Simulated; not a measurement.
# FeNH (singlet): the correlation ladder at distance Fe1–N2 = 3.484 Å, def2-SVP, part 2 of 3

Gaussian basis; def2-SVP, core rule «outside noble gas», up to 10 orbitals frozen. Earlier steps stand in the parts before.

## Step 6: CCSDT(Q) on UHF

in.yaml reads:

```yaml
crystal:
  periodic: [false, false, false]
  atoms:
    - {symbol: Fe, position_ang: [0.000000, 0.000000, 2.662399]}
    - {symbol: N, position_ang: [0.000000, 0.000000, -0.821601]}
    - {symbol: H, position_ang: [0.000000, 0.000000, -1.840799]}
basis:
  gaussian: {orbitals: def2-SVP}
magnetization: {spin_polarized: true, initial_magnetization: 0}
correlation: {method: ccsdt_q, electrons: outside_noble_gas}
```

Run with:

```
dft run in.yaml --threads 1 --pin off --events-out ev --progress --plain --max-ram 2393MiB
```

Log:

```text
Functional definition: HF
  name "HF"
  cite "Fock, Z. Phys. 61, 126 (1930) doi:10.1007/BF01340294"
  parent pbe
  exchange = exact_x
  correlation = 0
849 factors; integrals over basis functions are off by at most 1.2e-7 eV
mean field evaluation 1: about -35712.6600 eV, gradient 1.3e2 eV
mean field evaluation 2: about -35712.6673 eV, gradient 1.3e2 eV
mean field evaluation 4: about -35691.5751 eV, gradient 1.6e2 eV
mean field evaluation 8: about -35752.2478 eV, gradient 9.4e1 eV
mean field evaluation 16: about -35832.7202 eV, gradient 2.9e-1 eV
mean field evaluation 32: about -35836.9247 eV, gradient 2.7e0 eV
mean field evaluation 64: about -35838.3630 eV, gradient 8.0e-2 eV
mean field evaluation 96: about -35838.3630 eV, gradient 3.5e-5 eV
mean field evaluation 128: about -35838.3607 eV, gradient 4.1e-3 eV
mean field evaluation 160: about -35837.8038 eV, gradient 4.2e0 eV
mean field evaluation 192: about -35838.3628 eV, gradient 4.6e-4 eV
mean field evaluation 224: about -35838.3630 eV, gradient 2.9e-4 eV
mean field evaluation 256: about -35838.1424 eV, gradient 7.1e-1 eV
mean field evaluation 288: about -35838.3470 eV, gradient 5.4e-4 eV
mean field evaluation 320: about -35838.2463 eV, gradient 6.7e0 eV
mean field evaluation 352: about -35839.3098 eV, gradient 2.0e-2 eV
mean field evaluation 384: about -35838.3437 eV, gradient 4.2e-1 eV
mean field evaluation 416: about -35838.3289 eV, gradient 1.4e0 eV
mean field evaluation 448: about -35833.9935 eV, gradient 2.7e0 eV
mean field evaluation 480: about -35838.3629 eV, gradient 6.3e-2 eV
mean field evaluation 512: about -35838.3498 eV, gradient 2.0e-1 eV
mean field evaluation 544: about -35839.6266 eV, gradient 5.2e-6 eV
mean field evaluation 576: about -35839.8043 eV, gradient 8.3e-2 eV
mean field evaluation 608: about -35839.8106 eV, gradient 1.2e-3 eV
mean field evaluation 640: about -35839.8041 eV, gradient 1.8e-2 eV
mean field evaluation 672: about -35839.8105 eV, gradient 9.9e-4 eV
mean field evaluation 704: about -35839.8030 eV, gradient 2.2e0 eV
mean field evaluation 736: about -35837.7400 eV, gradient 1.0e-1 eV
mean field evaluation 768: about -35837.8792 eV, gradient 6.3e-2 eV
mean field evaluation 800: about -35837.8767 eV, gradient 2.3e-2 eV
mean field evaluation 832: about -35697.4935 eV, gradient 5.2e1 eV
mean field evaluation 864: about -35839.3098 eV, gradient 1.7e-6 eV
mean field evaluation 896: about -35829.8138 eV, gradient 1.8e1 eV
mean field evaluation 928: about -35838.3575 eV, gradient 2.6e-3 eV
mean field evaluation 960: about -35838.3628 eV, gradient 1.3e-1 eV
mean field evaluation 992: about -35838.3621 eV, gradient 2.0e-1 eV
mean field evaluation 1024: about -35838.7056 eV, gradient 2.3e-1 eV
mean field evaluation 1056: about -35830.5149 eV, gradient 2.6e1 eV
mean field evaluation 1088: about -35838.7377 eV, gradient 1.4e-2 eV
mean field evaluation 1120: about -35839.8069 eV, gradient 8.0e-6 eV
mean field evaluation 1152: about -35839.8101 eV, gradient 6.1e-2 eV
mean field evaluation 1184: about -35839.6335 eV, gradient 3.9e-5 eV
mean field evaluation 1216: about -35839.6335 eV, gradient 8.1e-6 eV
mean field evaluation 1248: about -35839.8105 eV, gradient 1.1e-1 eV
mean field evaluation 1280: about -35839.8096 eV, gradient 8.9e-3 eV
mean field evaluation 1312: about -35839.8094 eV, gradient 4.4e-2 eV
mean field evaluation 1344: about -35839.8070 eV, gradient 1.4e-3 eV
mean field evaluation 1376: about -35839.8071 eV, gradient 2.2e-1 eV
mean field evaluation 1408: about -35839.7513 eV, gradient 5.1e-1 eV
mean field evaluation 1440: about -35839.8068 eV, gradient 1.0e-2 eV
mean field evaluation 1472: about -35839.7793 eV, gradient 2.3e0 eV
mean field evaluation 1504: about -35837.1796 eV, gradient 1.4e0 eV
mean field evaluation 1536: about -35838.3628 eV, gradient 1.6e-1 eV
mean field evaluation 1568: about -35838.3508 eV, gradient 1.3e-1 eV
mean field evaluation 1600: about -35838.3547 eV, gradient 2.5e-1 eV
mean field evaluation 1632: about -35838.3623 eV, gradient 3.8e-1 eV
mean field evaluation 1664: about -35837.5882 eV, gradient 6.4e0 eV
mean field evaluation 1696: about -35835.2970 eV, gradient 8.8e0 eV
mean field evaluation 1728: about -35838.3629 eV, gradient 1.4e-2 eV
mean field evaluation 1760: about -35837.7974 eV, gradient 1.8e1 eV
mean field evaluation 1792: about -35839.8102 eV, gradient 5.7e-2 eV
mean field evaluation 1824: about -35839.8106 eV, gradient 3.0e-4 eV
mean field evaluation 1856: about -35839.7961 eV, gradient 1.8e0 eV
mean field evaluation 1888: about -35839.7719 eV, gradient 2.2e-1 eV
mean field evaluation 1920: about -35839.8090 eV, gradient 2.0e-1 eV
mean field evaluation 1952: about -35836.3477 eV, gradient 2.1e1 eV
mean field evaluation 1984: about -35838.3409 eV, gradient 3.9e-1 eV
mean field evaluation 2016: about -35838.1053 eV, gradient 5.6e-3 eV
mean field evaluation 2048: about -35838.3503 eV, gradient 2.0e-6 eV
mean field evaluation 2080: about -35836.3251 eV, gradient 2.0e1 eV
mean field evaluation 2112: about -35839.8103 eV, gradient 1.6e-2 eV
mean field evaluation 2144: about -35839.6258 eV, gradient 7.1e-1 eV
mean field evaluation 2176: about -35839.6316 eV, gradient 1.9e-1 eV
mean field evaluation 2208: about -35839.6281 eV, gradient 9.1e-2 eV
mean field evaluation 2240: about -35839.6332 eV, gradient 1.3e-1 eV
mean field evaluation 2272: about -35838.3015 eV, gradient 7.9e-1 eV
mean field evaluation 2304: about -35838.3509 eV, gradient 6.0e-1 eV
mean field evaluation 2336: about -35837.7568 eV, gradient 1.0e-3 eV
mean field evaluation 2368: about -35838.7087 eV, gradient 1.7e-2 eV
mean field evaluation 2400: about -35838.6448 eV, gradient 6.6e-1 eV
mean field evaluation 2432: about -35838.5703 eV, gradient 1.7e0 eV
mean field evaluation 2464: about -35838.3525 eV, gradient 2.4e-3 eV
mean field evaluation 2496: about -35838.3524 eV, gradient 5.3e-3 eV
mean field evaluation 2528: about -35838.3525 eV, gradient 1.1e-2 eV
mean field evaluation 2560: about -35838.3523 eV, gradient 1.5e-2 eV
mean field evaluation 2592: about -35838.7365 eV, gradient 1.3e-2 eV
mean field evaluation 2624: about -35838.7377 eV, gradient 1.0e-1 eV
mean field evaluation 2656: about -35838.0328 eV, gradient 1.1e0 eV
mean field evaluation 2688: about -35838.7355 eV, gradient 1.1e-2 eV
mean field evaluation 2720: about -35837.3034 eV, gradient 2.2e-1 eV
mean field evaluation 2752: about -35837.3123 eV, gradient 3.1e-1 eV
mean field evaluation 2784: about -35837.2762 eV, gradient 3.0e-4 eV
mean field evaluation 2816: about -35837.0295 eV, gradient 1.3e-2 eV
mean field evaluation 2848: about -35836.1930 eV, gradient 2.0e1 eV
mean field evaluation 2880: about -35838.0990 eV, gradient 9.9e-3 eV
mean field evaluation 2912: about -35838.3419 eV, gradient 1.9e-1 eV
mean field evaluation 2944: about -35838.1052 eV, gradient 2.4e-2 eV
mean field evaluation 2976: about -35838.0998 eV, gradient 1.4e-1 eV
mean field evaluation 3008: about -35838.0990 eV, gradient 5.8e-2 eV
mean field evaluation 3040: about -35838.1985 eV, gradient 7.3e-1 eV
mean field evaluation 3072: about -35838.3502 eV, gradient 3.9e-2 eV
mean field evaluation 3104: about -35838.0319 eV, gradient 1.1e0 eV
mean field evaluation 3136: about -35838.0979 eV, gradient 2.8e-4 eV
mean field evaluation 3168: about -35837.7995 eV, gradient 1.0e0 eV
mean field evaluation 3200: about -35837.7725 eV, gradient 6.1e-1 eV
mean field evaluation 3232: about -35836.1142 eV, gradient 1.7e1 eV
mean field evaluation 3264: about -35835.5744 eV, gradient 1.9e1 eV
mean field evaluation 3296: about -35836.9266 eV, gradient 2.2e1 eV
mean field evaluation 3328: about -35836.4083 eV, gradient 1.3e1 eV
mean field evaluation 3360: about -35838.5184 eV, gradient 1.8e1 eV
mean field evaluation 3392: about -35838.0889 eV, gradient 1.7e1 eV
mean field evaluation 3424: about -35832.4929 eV, gradient 2.4e1 eV
mean field evaluation 3456: about -35836.2729 eV, gradient 1.6e1 eV
mean field evaluation 3488: about -35836.7164 eV, gradient 1.8e1 eV
mean field evaluation 3520: about -35837.9841 eV, gradient 1.6e1 eV
mean field evaluation 3552: about -35834.0376 eV, gradient 1.8e1 eV
mean field evaluation 3584: about -35835.0940 eV, gradient 1.2e1 eV
mean field evaluation 3616: about -35838.3630 eV, gradient 2.4e-4 eV
mean field evaluation 3648: about -35838.1466 eV, gradient 5.7e-5 eV
mean field evaluation 3680: about -35834.1100 eV, gradient 3.1e-6 eV
mean field -35839.81065050 eV, -1317.0887483096 hartree, gradient 6.1e-11 eV, S^2 2.983615; 85 other end points of the search recorded, 0 dependent functions left out
determinant -35839.81065050 eV, -1317.0887483096 hartree, with singles and doubles -35847.08510179 eV, -1317.3560794638 hartree
determinant -35839.80688961 eV, -1317.0886100995 hartree, with singles and doubles -35847.06647008 eV, -1317.3553947611 hartree
determinant -35839.63348411 eV, -1317.0822375649 hartree, with singles and doubles -35847.10032321 eV, -1317.3566388406 hartree
determinant -35839.63347169 eV, -1317.0822371086 hartree, with singles and doubles -35847.09670579 eV, -1317.3565059029 hartree
determinant -35839.62663474 eV, -1317.0819858551 hartree, with singles and doubles -35847.08856530 eV, -1317.3562067453 hartree
determinant -35839.62435795 eV, -1317.0819021847 hartree, with singles and doubles -35847.09284245 eV, -1317.3563639278 hartree
determinant -35839.30976931 eV, -1317.0703412654 hartree, with singles and doubles -35846.44348671 eV, -1317.3325005446 hartree
determinant -35839.30553805 eV, -1317.0701857695 hartree, with singles and doubles -35846.43614050 eV, -1317.3322305764 hartree
determinant -35838.73773011 eV, -1317.0493192126 hartree, with singles and doubles -35845.78423304 eV, -1317.3082734189 hartree
determinant -35838.70871284 eV, -1317.0482528478 hartree, with singles and doubles -35845.72576643 eV, -1317.3061248107 hartree
determinant -35838.70605483 eV, -1317.0481551676 hartree, with singles and doubles -35845.72332270 eV, -1317.3060350052 hartree
determinant -35838.36299087 eV, -1317.0355477997 hartree, with singles and doubles -35846.17312638 eV, -1317.3225649856 hartree
determinant -35838.36297393 eV, -1317.0355471769 hartree, with singles and doubles -35846.17247326 eV, -1317.3225409839 hartree
determinant -35838.36297298 eV, -1317.0355471421 hartree, with singles and doubles -35846.17424565 eV, -1317.3226061180 hartree
determinant -35838.36296572 eV, -1317.0355468752 hartree, with singles and doubles -35846.17384968 eV, -1317.3225915666 hartree
determinant -35838.36295442 eV, -1317.0355464600 hartree, with singles and doubles -35846.17294028 eV, -1317.3225581468 hartree
determinant -35838.36295355 eV, -1317.0355464280 hartree, with singles and doubles -35846.17509778 eV, -1317.3226374331 hartree
determinant -35838.36293857 eV, -1317.0355458777 hartree, with singles and doubles -35846.17576783 eV, -1317.3226620571 hartree
determinant -35838.36288378 eV, -1317.0355438641 hartree, with singles and doubles -35846.17659671 eV, -1317.3226925178 hartree
determinant -35838.36286557 eV, -1317.0355431949 hartree, with singles and doubles -35846.17752492 eV, -1317.3227266290 hartree
determinant -35838.36283944 eV, -1317.0355422344 hartree, with singles and doubles -35846.17772701 eV, -1317.3227340556 hartree
determinant -35838.36280861 eV, -1317.0355411015 hartree, with singles and doubles -35846.17712020 eV, -1317.3227117557 hartree
determinant -35838.36278961 eV, -1317.0355404034 hartree, with singles and doubles -35846.17919507 eV, -1317.3227880059 hartree
determinant -35838.36277881 eV, -1317.0355400064 hartree, with singles and doubles -35846.18058630 eV, -1317.3228391326 hartree
determinant -35838.35253091 eV, -1317.0351634032 hartree, with singles and doubles -35846.14732210 eV, -1317.3216166958 hartree
determinant -35838.35250765 eV, -1317.0351625483 hartree, with singles and doubles -35846.15708530 eV, -1317.3219754868 hartree
determinant -35838.35238251 eV, -1317.0351579496 hartree, with singles and doubles -35846.15179046 eV, -1317.3217809051 hartree
determinant -35838.35031534 eV, -1317.0350819826 hartree, with singles and doubles -35846.13261909 eV, -1317.3210763701 hartree
determinant -35838.35015002 eV, -1317.0350759072 hartree, with singles and doubles -35846.13740738 eV, -1317.3212523366 hartree
determinant -35838.34702961 eV, -1317.0349612340 hartree, with singles and doubles -35844.27840641 eV, -1317.2529353109 hartree
determinant -35838.34641717 eV, -1317.0349387273 hartree, with singles and doubles -35844.28015383 eV, -1317.2529995274 hartree
determinant -35838.14662951 eV, -1317.0275966663 hartree, with singles and doubles -35844.12339038 eV, -1317.2472385768 hartree
determinant -35838.10526762 eV, -1317.0260766449 hartree, with singles and doubles -35846.06346600 eV, -1317.3185350412 hartree
determinant -35838.09920560 eV, -1317.0258538698 hartree, with singles and doubles -35846.04436497 eV, -1317.3178330913 hartree
determinant -35838.09904704 eV, -1317.0258480429 hartree, with singles and doubles -35846.04832460 eV, -1317.3179786046 hartree
determinant -35838.09785877 eV, -1317.0258043747 hartree, with singles and doubles -35846.03855324 eV, -1317.3176195141 hartree
determinant -35838.09753171 eV, -1317.0257923555 hartree, with singles and doubles -35846.04499020 eV, -1317.3178560678 hartree
determinant -35837.88362021 eV, -1317.0179312529 hartree, with singles and doubles -35845.22096797 eV, -1317.2875738093 hartree
determinant -35837.75676218 eV, -1317.0132693062 hartree, with singles and doubles -35845.30214351 eV, -1317.2905569554 hartree
determinant -35837.74036239 eV, -1317.0126666248 hartree, with singles and doubles -35845.27957405 eV, -1317.2897275432 hartree
determinant -35837.67436863 eV, -1317.0102413989 hartree, with singles and doubles -35845.13724501 eV, -1317.2844970473 hartree
determinant -35837.35563925 eV, -1316.9985283102 hartree, with singles and doubles -35845.57112265 eV, -1317.3004417565 hartree
determinant -35837.27652795 eV, -1316.9956210238 hartree, with singles and doubles -35845.44565507 eV, -1317.2958309081 hartree
determinant -35837.27622137 eV, -1316.9956097572 hartree, with singles and doubles -35845.45323335 eV, -1317.2961094047 hartree
determinant -35837.02968820 eV, -1316.9865498300 hartree, with singles and doubles -35844.55235692 eV, -1317.2630028067 hartree
determinant -35836.98544664 eV, -1316.9849239830 hartree, with singles and doubles -35844.54329469 eV, -1317.2626697757 hartree
determinant -35836.98067637 eV, -1316.9847486787 hartree, with singles and doubles -35844.53909966 eV, -1317.2625156112 hartree
determinant -35834.10995254 eV, -1316.8792515236 hartree, with singles and doubles -35842.05639019 eV, -1317.1712777210 hartree
determinant -35832.73440654 eV, -1316.8287011405 hartree, with singles and doubles -35841.34710726 eV, -1317.1452120543 hartree
determinant -35832.72164364 eV, -1316.8282321128 hartree, with singles and doubles -35841.34151952 eV, -1317.1450067087 hartree
determinant -35839.81065050 eV, -1317.0887483096 hartree, with singles and doubles -35847.81957299 eV, -1317.3830707826 hartree
determinant -35839.80688961 eV, -1317.0886100995 hartree, with singles and doubles -35847.80927929 eV, -1317.3826924962 hartree
determinant -35839.63348411 eV, -1317.0822375649 hartree, with singles and doubles -35847.80928617 eV, -1317.3826927490 hartree
determinant -35839.63347169 eV, -1317.0822371086 hartree, with singles and doubles -35847.80877116 eV, -1317.3826738226 hartree
determinant -35839.62663474 eV, -1317.0819858551 hartree, with singles and doubles -35847.79954544 eV, -1317.3823347836 hartree
determinant -35839.62435795 eV, -1317.0819021847 hartree, with singles and doubles -35847.79992272 eV, -1317.3823486485 hartree
determinant -35839.30976931 eV, -1317.0703412654 hartree, with singles and doubles -35846.46615683 eV, -1317.3333336562 hartree
determinant -35839.30553805 eV, -1317.0701857695 hartree, with singles and doubles -35846.46322497 eV, -1317.3332259121 hartree
determinant -35838.73773011 eV, -1317.0493192126 hartree, with singles and doubles -35845.79064501 eV, -1317.3085090547 hartree
determinant -35838.70871284 eV, -1317.0482528478 hartree, with singles and doubles -35845.74443422 eV, -1317.3068108395 hartree
determinant -35838.70605483 eV, -1317.0481551676 hartree, with no singles and doubles
determinant -35838.36299087 eV, -1317.0355477997 hartree, with singles and doubles -35847.26863666 eV, -1317.3628242460 hartree
determinant -35838.36297393 eV, -1317.0355471769 hartree, with singles and doubles -35847.26919926 eV, -1317.3628449210 hartree
determinant -35838.36297298 eV, -1317.0355471421 hartree, with singles and doubles -35847.26869809 eV, -1317.3628265034 hartree
determinant -35838.36296572 eV, -1317.0355468752 hartree, with singles and doubles -35847.26800745 eV, -1317.3628011228 hartree
determinant -35838.36295442 eV, -1317.0355464600 hartree, with singles and doubles -35847.26926216 eV, -1317.3628472327 hartree
determinant -35838.36295355 eV, -1317.0355464280 hartree, with singles and doubles -35847.26824879 eV, -1317.3628099919 hartree
determinant -35838.36293857 eV, -1317.0355458777 hartree, with singles and doubles -35847.26810561 eV, -1317.3628047302 hartree
determinant -35838.36288378 eV, -1317.0355438641 hartree, with singles and doubles -35847.26745661 eV, -1317.3627808798 hartree
determinant -35838.36286557 eV, -1317.0355431949 hartree, with singles and doubles -35847.26917397 eV, -1317.3628439917 hartree
determinant -35838.36283944 eV, -1317.0355422344 hartree, with singles and doubles -35847.26770272 eV, -1317.3627899243 hartree
determinant -35838.36280861 eV, -1317.0355411015 hartree, with singles and doubles -35847.26726289 eV, -1317.3627737607 hartree
determinant -35838.36278961 eV, -1317.0355404034 hartree, with singles and doubles -35847.26765926 eV, -1317.3627883269 hartree
determinant -35838.36277881 eV, -1317.0355400064 hartree, with singles and doubles -35847.26817517 eV, -1317.3628072864 hartree
determinant -35838.35253091 eV, -1317.0351634032 hartree, with singles and doubles -35847.26928802 eV, -1317.3628481830 hartree
determinant -35838.35250765 eV, -1317.0351625483 hartree, with singles and doubles -35847.27092269 eV, -1317.3629082558 hartree
determinant -35838.35238251 eV, -1317.0351579496 hartree, with singles and doubles -35847.26928830 eV, -1317.3628481932 hartree
determinant -35838.35031534 eV, -1317.0350819826 hartree, with singles and doubles -35847.25998610 eV, -1317.3625063437 hartree
determinant -35838.35015002 eV, -1317.0350759072 hartree, with singles and doubles -35847.26000991 eV, -1317.3625072185 hartree
determinant -35838.34702961 eV, -1317.0349612340 hartree, with singles and doubles -35844.96462351 eV, -1317.2781533244 hartree
determinant -35838.34641717 eV, -1317.0349387273 hartree, with singles and doubles -35844.96428642 eV, -1317.2781409366 hartree
determinant -35838.14662951 eV, -1317.0275966663 hartree, with no singles and doubles
determinant -35838.10526762 eV, -1317.0260766449 hartree, with singles and doubles -35847.29056097 eV, -1317.3636299494 hartree
determinant -35838.09920560 eV, -1317.0258538698 hartree, with singles and doubles -35847.27901177 eV, -1317.3632055243 hartree
determinant -35838.09904704 eV, -1317.0258480429 hartree, with singles and doubles -35847.27901041 eV, -1317.3632054741 hartree
determinant -35838.09785877 eV, -1317.0258043747 hartree, with singles and doubles -35847.27962754 eV, -1317.3632281533 hartree
determinant -35838.09753171 eV, -1317.0257923555 hartree, with singles and doubles -35847.27970277 eV, -1317.3632309178 hartree
determinant -35837.88362021 eV, -1317.0179312529 hartree, with singles and doubles -35845.81065873 eV, -1317.3092445452 hartree
determinant -35837.75676218 eV, -1317.0132693062 hartree, with singles and doubles -35845.64482792 eV, -1317.3031503755 hartree
determinant -35837.74036239 eV, -1317.0126666248 hartree, with singles and doubles -35845.63067755 eV, -1317.3026303590 hartree
determinant -35837.67436863 eV, -1317.0102413989 hartree, with no singles and doubles
determinant -35837.35563925 eV, -1316.9985283102 hartree, with singles and doubles -35847.47919916 eV, -1317.3705622750 hartree
determinant -35837.27652795 eV, -1316.9956210238 hartree, with singles and doubles -35847.55187679 eV, -1317.3732331288 hartree
determinant -35837.27622137 eV, -1316.9956097572 hartree, with singles and doubles -35847.55200403 eV, -1317.3732378048 hartree
determinant -35837.02968820 eV, -1316.9865498300 hartree, with singles and doubles -35844.70424185 eV, -1317.2685844748 hartree
determinant -35836.98544664 eV, -1316.9849239830 hartree, with singles and doubles -35844.71552689 eV, -1317.2689991923 hartree
determinant -35836.98067637 eV, -1316.9847486787 hartree, with singles and doubles -35844.71408481 eV, -1317.2689461969 hartree
determinant -35834.10995254 eV, -1316.8792515236 hartree, with singles and doubles -35842.14783983 eV, -1317.1746384335 hartree
determinant -35832.73440654 eV, -1316.8287011405 hartree, with singles and doubles -35841.64323266 eV, -1317.1560944620 hartree
determinant -35832.72164364 eV, -1316.8282321128 hartree, with singles and doubles -35841.64032935 eV, -1317.1559877673 hartree
10 core orbitals not correlated: weight in the atoms' cores, before any rotation towards them, 0.999 or more for the frozen orbitals, at most 0.000 for the correlated occupied ones
[... 1 line left out ...]
second order -6.56419371 eV of doubles, -0.00000000 eV of singles
[... 338 lines left out ...]
the amplitudes didn't converge, or were refused; trying again from the screening CCSD amplitudes
[... 339 lines left out ...]
Error: not converged in 300 cycles: update norm 4.972e-3, energy change -2.826e-3 eV, smallest ratio of the change in the update to the step in singles and doubles: 3.6e-5
```

Run time: 15 min. Hardware: 1 thread of Intel Xeon 6975P-C, shared host; peak memory 0.73 GiB.

The run did not converge; it gives no energy for the table.

[end of part 2 of 3]
